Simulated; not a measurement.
**MgZn4: one candidate of a structure search**

Aim: relax a trial structure of MgZn4 and see where it ends.

Method: DFT PBE, scalar-relativistic, plane waves, PAW.

### 1 The system as given

It takes space group Pm-3m (No. 221, cubic). Conventional cell: a = 4.251 Å, b = 4.251 Å, c = 4.251 Å, α = 90.00°, β = 90.00°, γ = 90.00°. Mg (site symmetry m-3m) has 6 Zn at 2.13 Å as nearest neighbours. Around Zn (site symmetry m-3m) lie 12 Zn at 3.01 Å. Zn (site symmetry 4/mmm) has 2 Mg at 2.13 Å as nearest neighbours.

Structure file:

```
CELL_PARAMETERS angstrom
4.25124 0.00000 0.00000
0.00000 4.25124 0.00000
0.00000 0.00000 4.25124
ATOMIC_POSITIONS crystal
Mg 0.50000 0.50000 0.50000
Zn 0.00000 0.00000 0.00000
Zn 0.50000 0.50000 0.00000
Zn 0.50000 0.00000 0.50000
Zn 0.00000 0.50000 0.50000
```

A structure generator made this guess: species swapped into a database cell of Ni4N (Pm-3m, No. 221), with Zn on the Ni sites and Mg on the N sites. The dimensions are guesses.

### 2 Probe: one point on a coarse mesh

Contents of input.yaml:

```yaml
crystal:
  lattice:
    - [4.25124402, 0.0, 0.0]
    - [0.0, 4.25124402, 0.0]
    - [0.0, 0.0, 4.25124402]
  atoms:
    - { symbol: Mg, position: [0.5, 0.5, 0.5] }
    - { symbol: Zn, position: [0.0, 0.0, 0.0] }
    - { symbol: Zn, position: [0.5, 0.5, 0.0] }
    - { symbol: Zn, position: [0.5, 0.0, 0.5] }
    - { symbol: Zn, position: [0.0, 0.5, 0.5] }
basis:
  ecutwfc: 420
kpoints:
  mp_grid: { grid: [4, 4, 4] }
hamiltonian:
  xc: pbe
scf:
  occupations: { method: gaussian, width: 0.1 }
  lower_state_search: "off"
output:
  forces: true
  stress: true
  eigenvalues: true
```

The run is started by

```console
> dft run input.yaml --threads 1 --pin off --max-ram 2048MiB --backend cpu --events-out ev --progress --plain --runs-dir out
```

Log, shortened:

```text
[...]
SCF converged after 9 iterations
Free energy (F): -15193.260660 eV
[...]
E sigma→0 (E₀):  -15193.257761 eV
Entropy (-TS):   -0.005797 eV (-1.159 meV/atom)
Fermi energy:    10.457058 eV
[...]
--- Forces (eV/Å), atoms counted from 1 ---
  atom   1  Mg     0.00000000    -0.00000000     0.00000000
  atom   2  Zn    -0.00000000     0.00000000    -0.00000000
  atom   3  Zn     0.00000000    -0.00000000     0.00000000
  atom   4  Zn     0.00000000    -0.00000000    -0.00000000
  atom   5  Zn     0.00000000     0.00000000     0.00000000
[...]
--- Stress (GPa, compression-positive) ---
       30.861894       0.000000       0.000000
       -0.000000      30.861894       0.000000
        0.000000       0.000000      30.861894
  P = ⅓ Tr σ = 30.8619 GPa (308.619 kbar)
--- Band table (eV; the first three rows and the last of 10) ---
[...]
```

Wall time 2.1 s (1 thread of AMD EPYC 7R43 (Zen 3), shared host); peak memory 0.39 GiB.

The probe gives pressure 30.9 GPa, largest force 0.00 eV/Å, gap on this mesh none (metal). A guess like this is first relaxed loosely on the coarse mesh.

### 3 A loose first relaxation

Edit input.yaml of step 2 so:

```diff
@@ -24 +24,6 @@
   eigenvalues: true
+relax:
+  adjacent_minimum: "off"
+  f_tol: 0.04
+  max_steps: 70
+  cell: { stress_tol: 0.4 }
```

The run is started by

```console
> dft run input.yaml --threads 1 --pin off --max-ram 2048MiB --backend cpu --events-out ev --progress --plain --runs-dir out
```

Log:

```text
Warning: RAYON_NUM_THREADS=1 ignored (pool sized by the plan → 1); use --threads N
Engine: dft, x86_64-unknown-linux-gnu
Pseudopotentials: kind: paw
Pseudopotential: Mg, paw, valence charge 10, recommended cutoff 420 eV (normal), Mg.paw
Pseudopotential: Zn, paw, valence charge 12, recommended cutoff 420 eV (normal), Zn.paw
Functional definition: PBE
  parameter kappa = 0.804
  parameter beta = 0.06672455060314922
  exchange = pbe_x(kappa = kappa, mu = beta*pi^2/3)
  correlation = pbe_c(beta = beta)
Crystal: 5 atoms, lattice volume = 76.833 Å³
Basis set: ecut = 420 eV, 1503 PW (Γ), exchange–correlation on 60×60×60 points (8 copies of the dense FFT grid, shifted against one another)
Bands: 35, of which v1, the nominal top of the filled ones, is band 29 counted from 1 (28 counted from 0)
Symmetry: 48 space group operations
Space group: Pm-3m (ITA 221), of the structure as read, at distance tolerance 4.3e-5 Å
k-points: 10 of 64
Non-local potential: Mg, projectors of the file, l = 0: 3, l = 1: 2, l = 2: 1
Non-local potential: Zn, projectors of the file, l = 0: 2, l = 1: 2, l = 2: 3, l = 3: 1
PAW form: soft (Blöchl's): semilocal exchange-correlation on the pseudo side does not see the compensation charge
PAW one-centre angular grid: Mg, 110 points (default); XC on 64 Gauss nodes
PAW one-centre angular grid: Zn, 590 points (default); XC on 64 Gauss nodes
Initial density: superposition of atomic densities (neutral atoms: chi_scale 0, normalization atom), corrected by the library's trained network
Initial wavefunctions: pseudopotential atomic-orbital guess
Functional: x = pbe(κ = 0.804, μ = 0.2195149727645171), c = pbe(β = 0.06672455060314922)
SCF iter   1: F=—  HF=-15193.266295 eV  |F-HF|=—  |Δ(HF+E_count)|=         —  Δρ=4.13e-3  dr2=1.69e-2  ethr=1.77e-3  ⟨swp⟩=8.0  Hψ=1732  notcnv=0
preconditioner: auto → Kerker (q_TF=auto, 2.603 Å⁻¹)  [metal: Δε(μ)=0.106 eV  Ē_g=10.506 eV  σ=0.100 eV  W_gap=0.50  n_scr=26 (ndim 8)  ℏωp=30.0 eV  f_vac=0.000  D(μ)=1.31/eV (n_scr^D=6)]
SCF iter   2: F=—  HF=-15193.263587 eV  |F-HF|=—  |Δ(HF+E_count)|=   2.71e-3  Δρ=2.37e-3  dr2=8.08e-3  ethr=2.91e-5  ⟨swp⟩=1.1  Hψ=431  notcnv=0
preconditioner: auto → Resta (q_TF=auto, 2.603 Å⁻¹)  ε∞=9.1  [insulator: Δε(μ)=0.115 eV  Ē_g=10.506 eV  σ=0.100 eV  W_gap=0.53  n_scr=26 (ndim 8)  ℏωp=30.0 eV  f_vac=0.000  D(μ)=1.26/eV (n_scr^D=6)  ε∞_Penn≈9.1]
SCF iter   3: F=—  HF=-15193.262359 eV  |F-HF|=—  |Δ(HF+E_count)|=   1.23e-3  Δρ=2.33e-3  dr2=2.76e-3  ethr=1.39e-5  ⟨swp⟩=2.0  Hψ=603  notcnv=0
SCF iter   4: F=—  HF=-15193.260755 eV  |F-HF|=—  |Δ(HF+E_count)|=   1.60e-3  Δρ=4.49e-4  dr2=8.27e-5  ethr=4.77e-6  ⟨swp⟩=2.0  Hψ=583  notcnv=0
SCF iter   5: F=—  HF=-15193.260778 eV  |F-HF|=—  |Δ(HF+E_count)|=   2.34e-5  Δρ=3.02e-4  dr2=3.35e-5  ethr=1.43e-7  ⟨swp⟩=2.1  Hψ=693  notcnv=0  defer=6
SCF iter   6: F=—  HF=-15193.260663 eV  |F-HF|=—  |Δ(HF+E_count)|=   1.14e-4  Δρ=1.06e-4  dr2=4.45e-6  ethr=5.77e-8  ⟨swp⟩=2.0  Hψ=622  notcnv=0  defer=6
SCF iter   7: F=—  HF=-15193.260660 eV  |F-HF|=—  |Δ(HF+E_count)|=   3.12e-6  Δρ=5.51e-5  dr2=1.52e-6  ethr=7.67e-9  ⟨swp⟩=2.0  Hψ=622  notcnv=0  defer=6
SCF iter   8: F=—  HF=-15193.260660 eV  |F-HF|=—  |Δ(HF+E_count)|=   6.84e-7  Δρ=1.29e-5  dr2=1.06e-7  ethr=2.63e-9  ⟨swp⟩=2.0  Hψ=630  notcnv=0  defer=6
SCF iter   9: F=-15193.260660 eV  HF=-15193.260660 eV  |F-HF|=6.84e-10  |Δ(HF+E_count)|=   6.61e-8  Δρ=3.42e-6  dr2=7.02e-9  ethr=1.72e-10  ⟨swp⟩=7.3  Hψ=1490  notcnv=0
SCF 1 converged in 9 iterations: F = -15193.260660 eV  dr2 = 7.02e-9
relax step   1: F+E_penalty+E_count = -15193.26065966 eV  Δ(F+E_penalty+E_count) = +0.000e0 eV  max|allowed force component| = 2.900e-29 eV/Å  Δτ_max = 0.0000 Å  P = +30.862 GPa  Ω = 76.833 Å³  (9 SCF iters, dr2 threshold 1.00e-7 eV, accepted)
Crystal: 5 atoms, lattice volume = 88.627 Å³
Basis set: ecut = 420 eV, 1743 PW (Γ), exchange–correlation on 60×60×60 points (8 copies of the dense FFT grid, shifted against one another)
Initial density: handed on by an earlier stage of this run
Initial wavefunctions: those handed on with the density
iter 1 solved again at ethr=2.99e-4 eV; its pass at ethr=3.10e-3 eV (dr2=1.73e-1 eV) is discarded
SCF iter   1: F=—  HF=-15195.017713 eV  |F-HF|=—  |Δ(HF+E_count)|=         —  Δρ=1.28e-2  dr2=1.75e-1  ethr=2.99e-4  ⟨swp⟩=1.2  Hψ=2111  notcnv=0
preconditioner: auto → Resta (q_TF=auto, 2.542 Å⁻¹)  ε∞=8.7  [insulator: Δε(μ)=0.216 eV  Ē_g=10.081 eV  σ=0.100 eV  W_gap=0.54  n_scr=26 (ndim 8)  ℏωp=27.9 eV  f_vac=0.000  D(μ)=2.61/eV (n_scr^D=18)  ε∞_Penn≈8.7]
SCF iter   2: F=—  HF=-15194.971798 eV  |F-HF|=—  |Δ(HF+E_count)|=   4.59e-2  Δρ=5.07e-3  dr2=3.41e-2  ethr=2.99e-4  ⟨swp⟩=2.0  Hψ=647  notcnv=0
SCF iter   3: F=—  HF=-15194.959957 eV  |F-HF|=—  |Δ(HF+E_count)|=   1.18e-2  Δρ=3.36e-3  dr2=1.59e-2  ethr=5.88e-5  ⟨swp⟩=2.0  Hψ=641  notcnv=0
SCF iter   4: F=—  HF=-15194.955561 eV  |F-HF|=—  |Δ(HF+E_count)|=   4.40e-3  Δρ=1.11e-3  dr2=4.82e-4  ethr=2.74e-5  ⟨swp⟩=2.0  Hψ=591  notcnv=0
SCF iter   5: F=—  HF=-15194.955847 eV  |F-HF|=—  |Δ(HF+E_count)|=   2.86e-4  Δρ=4.46e-4  dr2=8.67e-5  ethr=8.31e-7  ⟨swp⟩=2.0  Hψ=580  notcnv=0
SCF iter   6: F=—  HF=-15194.955813 eV  |F-HF|=—  |Δ(HF+E_count)|=   3.38e-5  Δρ=1.10e-4  dr2=1.13e-5  ethr=1.49e-7  ⟨swp⟩=3.0  Hψ=637  notcnv=0
SCF iter   7: F=—  HF=-15194.955809 eV  |F-HF|=—  |Δ(HF+E_count)|=   3.58e-6  Δρ=4.06e-5  dr2=7.90e-7  ethr=1.94e-8  ⟨swp⟩=2.0  Hψ=594  notcnv=0
SCF iter   8: F=-15194.955810 eV  HF=-15194.955810 eV  |F-HF|=3.57e-8  |Δ(HF+E_count)|=   8.18e-7  Δρ=1.07e-5  dr2=7.50e-8  ethr=8.62e-10  ⟨swp⟩=9.3  Hψ=1752  notcnv=0
SCF 2 converged in 8 iterations: F = -15194.955810 eV  dr2 = 7.50e-8
relax step   2: F+E_penalty+E_count = -15194.95581027 eV  Δ(F+E_penalty+E_count) = -1.695e0 eV  max|allowed force component| = 1.595e-29 eV/Å  Δτ_max = 0.0000 Å  P = +17.203 GPa  Ω = 88.627 Å³  energy of the carried Pulay correction = -5.578e-3 eV  (8 SCF iters, dr2 threshold 5.00e-7 eV, accepted)
Crystal: 5 atoms, lattice volume = 101.569 Å³
Basis set: ecut = 420 eV, 1935 PW (Γ), exchange–correlation on 60×60×60 points (8 copies of the dense FFT grid, shifted against one another)
iter 1 solved again at ethr=1.95e-4 eV; its pass at ethr=3.10e-3 eV (dr2=1.13e-1 eV) is discarded
SCF iter   1: F=—  HF=-15195.994709 eV  |F-HF|=—  |Δ(HF+E_count)|=         —  Δρ=9.85e-3  dr2=1.16e-1  ethr=1.95e-4  ⟨swp⟩=1.2  Hψ=2004  notcnv=0
preconditioner: auto → Resta (q_TF=auto, 2.485 Å⁻¹)  ε∞=8.5  [insulator: Δε(μ)=0.120 eV  Ē_g=9.483 eV  σ=0.100 eV  W_gap=0.55  n_scr=26 (ndim 8)  ℏωp=26.1 eV  f_vac=0.000  D(μ)=1.99/eV (n_scr^D=6)  ε∞_Penn≈8.5]
SCF iter   2: F=—  HF=-15195.965033 eV  |F-HF|=—  |Δ(HF+E_count)|=   2.97e-2  Δρ=3.47e-3  dr2=2.23e-2  ethr=1.95e-4  ⟨swp⟩=2.0  Hψ=619  notcnv=0
preconditioner: auto → Kerker (q_TF=auto, 2.485 Å⁻¹)  [metal: Δε(μ)=0.085 eV  Ē_g=9.331 eV  σ=0.100 eV  W_gap=0.44  n_scr=26 (ndim 8)  ℏωp=26.1 eV  f_vac=0.000  D(μ)=2.22/eV (n_scr^D=18)]
SCF iter   3: F=—  HF=-15195.957018 eV  |F-HF|=—  |Δ(HF+E_count)|=   8.01e-3  Δρ=2.73e-3  dr2=1.18e-2  ethr=3.84e-5  ⟨swp⟩=2.0  Hψ=637  notcnv=0
SCF iter   4: F=—  HF=-15195.953335 eV  |F-HF|=—  |Δ(HF+E_count)|=   3.68e-3  Δρ=8.42e-4  dr2=5.34e-4  ethr=2.04e-5  ⟨swp⟩=2.0  Hψ=593  notcnv=0
SCF iter   5: F=—  HF=-15195.953458 eV  |F-HF|=—  |Δ(HF+E_count)|=   1.23e-4  Δρ=1.76e-4  dr2=5.01e-5  ethr=9.21e-7  ⟨swp⟩=2.0  Hψ=438  notcnv=0
SCF iter   6: F=—  HF=-15195.953558 eV  |F-HF|=—  |Δ(HF+E_count)|=   9.94e-5  Δρ=5.41e-5  dr2=1.83e-6  ethr=8.63e-8  ⟨swp⟩=2.5  Hψ=617  notcnv=0
SCF iter   7: F=-15195.953560 eV  HF=-15195.953560 eV  |F-HF|=2.51e-7  |Δ(HF+E_count)|=   2.38e-6  Δρ=2.12e-5  dr2=2.76e-7  ethr=8.62e-10  ⟨swp⟩=8.9  Hψ=1851  notcnv=0
SCF 3 converged in 7 iterations: F = -15195.953560 eV  dr2 = 2.76e-7
relax step   3: F+E_penalty+E_count = -15195.95355967 eV  Δ(F+E_penalty+E_count) = -9.977e-1 eV  max|allowed force component| = 1.576e-29 eV/Å  Δτ_max = 0.0000 Å  P = +8.492 GPa  Ω = 101.569 Å³  energy of the carried Pulay correction = -1.086e-2 eV  (7 SCF iters, dr2 threshold 5.00e-7 eV, accepted)
[... 13 lines left out ...]
relax step   4: F+E_penalty+E_count = -15196.37626354 eV  Δ(F+E_penalty+E_count) = -4.227e-1 eV  max|allowed force component| = 5.225e-29 eV/Å  Δτ_max = 0.0000 Å  P = +1.479 GPa  Ω = 115.714 Å³  energy of the carried Pulay correction = -1.583e-2 eV  (8 SCF iters, dr2 threshold 5.00e-7 eV, accepted)
[... 11 lines left out ...]
relax step   5: F+E_penalty+E_count = -15196.39005337 eV  Δ(F+E_penalty+E_count) = -1.379e-2 eV  max|allowed force component| = 1.456e-29 eV/Å  Δτ_max = 0.0000 Å  P = -0.129 GPa  Ω = 119.210 Å³  energy of the carried Pulay correction = -1.696e-2 eV  (6 SCF iters, dr2 threshold 5.00e-7 eV, accepted)
[... 14 lines left out ...]
relax step   6: F+E_penalty+E_count = -15196.58810657 eV  Δ(F+E_penalty+E_count) = -1.981e-1 eV  max|allowed force component| = 1.611e-29 eV/Å  Δτ_max = 0.0000 Å  P = +3.035 GPa  Ω = 119.210 Å³  stress off target by 3.03e0 GPa  SCF on the basis re-selected at this cell (its energy is not comparable with the rows above)  (9 SCF iters)
[... 13 lines left out ...]
relax step   7: F+E_penalty+E_count = -15196.68531546 eV  Δ(F+E_penalty+E_count) = -9.721e-2 eV  max|allowed force component| = 1.246e-29 eV/Å  Δτ_max = 0.0000 Å  P = +1.608 GPa  Ω = 126.128 Å³  energy of the carried Pulay correction = -2.016e-3 eV  (7 SCF iters, dr2 threshold 5.00e-7 eV, accepted)
[... 12 lines left out ...]
relax step   8: F+E_penalty+E_count = -15196.73075369 eV  Δ(F+E_penalty+E_count) = -4.544e-2 eV  max|allowed force component| = 9.787e-29 eV/Å  Δτ_max = 0.0000 Å  P = +0.241 GPa  Ω = 134.948 Å³  energy of the carried Pulay correction = -5.333e-3 eV  (7 SCF iters, dr2 threshold 5.00e-7 eV, accepted)
iter 1 solved again at ethr=1.70e-6 eV; its pass at ethr=3.10e-3 eV (dr2=9.89e-4 eV) is discarded
SCF iter   1: F=—  HF=-15196.712813 eV  |F-HF|=—  |Δ(HF+E_count)|=         —  Δρ=9.59e-4  dr2=5.87e-5  ethr=1.70e-6  ⟨swp⟩=2.1  Hψ=2205  notcnv=0
preconditioner: auto → LDOS  [insulator: Δε(μ)=0.163 eV  Ē_g=8.519 eV  σ=0.100 eV  W_gap=0.60  n_scr=26 (ndim 8)  ℏωp=22.6 eV  f_vac=0.013  D(μ)=2.71/eV (n_scr^D=18)  ε∞_Penn≈8.0  β→1.0]
SCF iter   2: F=—  HF=-15196.734545 eV  |F-HF|=—  |Δ(HF+E_count)|=   2.17e-2  Δρ=1.78e-4  dr2=3.01e-5  ethr=1.01e-7  ⟨swp⟩=2.3  Hψ=610  notcnv=0
SCF iter   3: F=—  HF=-15196.734510 eV  |F-HF|=—  |Δ(HF+E_count)|=   3.41e-5  Δρ=1.71e-4  dr2=2.68e-5  ethr=5.18e-8  ⟨swp⟩=2.0  Hψ=604  notcnv=0
SCF iter   4: F=—  HF=-15196.734516 eV  |F-HF|=—  |Δ(HF+E_count)|=   5.07e-6  Δρ=3.96e-5  dr2=2.49e-6  ethr=4.62e-8  ⟨swp⟩=2.0  Hψ=553  notcnv=0
SCF iter   5: F=—  HF=-15196.734526 eV  |F-HF|=—  |Δ(HF+E_count)|=   1.09e-5  Δρ=9.43e-6  dr2=1.24e-7  ethr=4.30e-9  ⟨swp⟩=2.3  Hψ=583  notcnv=0
SCF iter   6: F=—  HF=-15196.734527 eV  |F-HF|=—  |Δ(HF+E_count)|=   2.93e-7  Δρ=1.19e-5  dr2=1.18e-7  ethr=2.13e-10  ⟨swp⟩=2.0  Hψ=604  notcnv=0
SCF iter   7: F=-15196.734527 eV  HF=-15196.734527 eV  |F-HF|=1.43e-9  |Δ(HF+E_count)|=   6.07e-8  Δρ=9.55e-7  dr2=1.88e-9  ethr=5.52e-12  ⟨swp⟩=3.4  Hψ=1546  notcnv=0
SCF 9 converged in 7 iterations: F = -15196.734527 eV  dr2 = 1.88e-9
relax step   9: F+E_penalty+E_count = -15196.73452668 eV  Δ(F+E_penalty+E_count) = -3.773e-3 eV  max|allowed force component| = 9.583e-29 eV/Å  Δτ_max = 0.0000 Å  P = +0.210 GPa  Ω = 134.948 Å³  stress off target by 2.10e-1 GPa  SCF on the basis re-selected at this cell (its energy is not comparable with the rows above)  (7 SCF iters)
basis re-selected at this cell: Δ(F+E_penalty+E_count) = -3.773e-3 eV, ΔP = -0.030 GPa vs the last step (what re-selecting the basis moved, of the pressure what is left beyond the Pulay correction that the steps carried, after the strain that the cell walked since its last selection, with what the two solves' SCF thresholds leave and, on support functions, any second-order correction that the steps lacked; it is no measure of the basis error at this ecutwfc). This SCF's stress stands 2.10e-1 GPa from its target on what of the cell is left free (relax.cell.stress_tol is 4.00e-1 GPa) and its largest allowed force component is 9.58e-29 eV/Å (relax.f_tol is 4.00e-2 eV/Å): within both
SCF converged after 7 iterations
Free energy (F): -15196.734527 eV
Harris-Foulkes:  -15196.734527 eV  (|F-HF|=1.43e-9)
Internal energy: -15196.720842 eV  (E = F + TS)
E sigma→0 (E₀):  -15196.727684 eV
Entropy (-TS):   -0.013684 eV (-2.737 meV/atom)
Fermi energy:    4.386888 eV
--- Per-component energies (eV) ---
  E_band       = -454.546407
  E_kinetic    = 592.110620
  E_local      = -9633.642669  (includes V_loc(G=0)·N_el)
  E_nonlocal   = 2543.731081
  E_hartree    = 3940.148676
  E_xc         = -571.699091
  E_vxc        = -236.004589  (∫ρ·V_xc dr)
  E_paw        = -7595.060162  (= ΣΔE_a)
  E_vpaw       = -1601.038960  (= ΣTr[D̂ρ^β])
  E_aug_tail   = -0.001361  (compensation charges beyond the density's cutoff)
  E_ewald      = -4472.307936
  E_smearing   = -0.013684  (= −TS)
  E_closure    = -0.000000  (closes the sum)
  Σ components = -15196.734527   (vs F -15196.734527, Δ=0.00e0)
--- Forces (eV/Å), atoms counted from 1 ---
  atom   1  Mg     0.00000000    -0.00000000    -0.00000000
  atom   2  Zn     0.00000000    -0.00000000    -0.00000000
  atom   3  Zn    -0.00000000    -0.00000000     0.00000000
  atom   4  Zn    -0.00000000     0.00000000     0.00000000
  atom   5  Zn    -0.00000000    -0.00000000     0.00000000
  max |Σ_I F_I| component: 1.43e-28 eV/Å
--- Stress (GPa, compression-positive) ---
        0.210241      -0.000000       0.000000
       -0.000000       0.210241       0.000000
        0.000000       0.000000       0.210241
  P = ⅓ Tr σ = 0.2102 GPa (2.102 kbar)
--- Band table (eV; the first three rows and the last of 10) ---
  k-point 0: bands = ["-71.2651", "-38.0198", "-38.0198", "-38.0198", "-3.2076", "-2.7566", "-2.7566", "-2.7566", "-2.6780", "-2.6780", "-2.6008", "-2.6008", "-2.5377", "-2.5377", "-2.5377", "-2.5101", "-2.5101", "-2.5101", "-2.4532", "-2.1142", "-2.0243", "-2.0243", "-2.0031", "-2.0031", "-2.0031", "2.9836", "2.9836", "3.1385", "3.5916", "3.5916", "3.5916", "8.2616", "8.2616", "8.2616", "9.2422"]
  k-point 1: bands = ["-71.2651", "-38.0199", "-38.0198", "-38.0198", "-3.1028", "-2.7508", "-2.7256", "-2.7256", "-2.7040", "-2.6760", "-2.5923", "-2.5793", "-2.5529", "-2.5529", "-2.5425", "-2.5316", "-2.5316", "-2.5101", "-2.4676", "-2.0278", "-2.0254", "-2.0162", "-2.0162", "-2.0036", "-1.8451", "0.9456", "3.0895", "3.2758", "3.9392", "3.9392", "5.9480", "7.1856", "7.1856", "7.2834", "8.0715"]
  k-point 2: bands = ["-71.2651", "-38.0201", "-38.0198", "-38.0198", "-2.9894", "-2.7463", "-2.7448", "-2.6743", "-2.6468", "-2.6468", "-2.6415", "-2.6415", "-2.5840", "-2.5481", "-2.5476", "-2.5272", "-2.5272", "-2.5101", "-2.4917", "-2.0302", "-2.0293", "-2.0293", "-2.0265", "-2.0041", "-1.1898", "-0.4485", "3.2115", "3.5247", "4.5326", "4.5326", "5.9224", "6.0233", "6.0233", "7.3509", "9.2421"]
  k-point 9: bands = ["-71.2651", "-38.0201", "-38.0201", "-38.0201", "-2.8321", "-2.8321", "-2.8321", "-2.6437", "-2.6437", "-2.6437", "-2.6388", "-2.6301", "-2.6301", "-2.6301", "-2.5085", "-2.5085", "-2.4816", "-2.4816", "-2.4816", "-2.0363", "-2.0363", "-2.0363", "-2.0068", "-2.0068", "1.0368", "1.2479", "1.2479", "1.2479", "2.3528", "3.5922", "3.5922", "3.5922", "10.0556", "10.0556", "11.9488"]
--- Relaxed structure (7 steps of the walk, 7 accepted, 2 SCFs on fresh bases) ---
  F+E_penalty+E_count = -15196.73452668 eV   max|allowed force component| = 9.583e-29 eV/Å   (the final SCF, on the basis selected at the relaxed cell)
  cell:  # Å, volume = 134.9483 Å³
    - [5.129272884359344, -2.2629676846550018e-33, -2.567906592516314e-34]
    - [3.3864268188808895e-33, 5.129272884359344, 0.0]
    - [1.5407439555097887e-33, 8.987673073807101e-34, 5.129272884359344]
  atoms:
    - { symbol: Mg, position: [0.49999999999999994, 0.49999999999999994, 0.49999999999999994] }
    - { symbol: Zn, position: [1.3213298613984467e-36, -1.6516623267073194e-37, -4.719035221670259e-38] }
    - { symbol: Zn, position: [0.49999999999999994, 0.49999999999999994, -4.719035219953594e-38] }
    - { symbol: Zn, position: [0.49999999999999994, 2.666254898457796e-36, 0.49999999999999994] }
    - { symbol: Zn, position: [-4.105560640850732e-36, 0.49999999999999994, 0.49999999999999994] }
```

Wall time 23 s (1 thread of AMD EPYC 7R43 (Zen 3), shared host); peak memory 0.45 GiB.

Step by step:

| step | energy from step 1 (eV/cell) | largest force component (eV/Å) | pressure (GPa) | volume (Å³) |
| --- | --- | --- | --- | --- |
| 1 | 0.0000 | 0.0000 | 30.86 | 76.83 |
| 2 | -1.6951 | 0.0000 | 17.20 | 88.63 |
| 3 | -2.6929 | 0.0000 | 8.49 | 101.57 |
| 4 | -3.1156 | 0.0000 | 1.48 | 115.71 |
| 5 | -3.1294 | 0.0000 | -0.13 | 119.21 |
| 6 | -3.3274 | 0.0000 | 3.03 | 119.21 |
| 7 | -3.4247 | 0.0000 | 1.61 | 126.13 |
| 8 | -3.4701 | 0.0000 | 0.24 | 134.95 |
| 9 | -3.4739 | 0.0000 | 0.21 | 134.95 |

Step 1 is the start. Steps 6, 9 each repeat the geometry before them on a plane-wave basis chosen anew, so the energy can jump there without any move.

|  | before | after | change |
| --- | --- | --- | --- |
| a (Å) | 4.251 | 5.129 | +20.7 % |
| b (Å) | 4.251 | 5.129 | +20.7 % |
| c (Å) | 4.251 | 5.129 | +20.7 % |
| volume (Å³/atom) | 15.37 | 26.99 | +75.6 % |
| shortest distance (Å) | 2.126 | 2.565 | +20.7 % |
| space group (0.01 Å) | Pm-3m | Pm-3m | same |

Forces and stress were held to the start's 48 operations: a distortion of lower symmetry was not tested.

(Continued in part 2 of 2.)
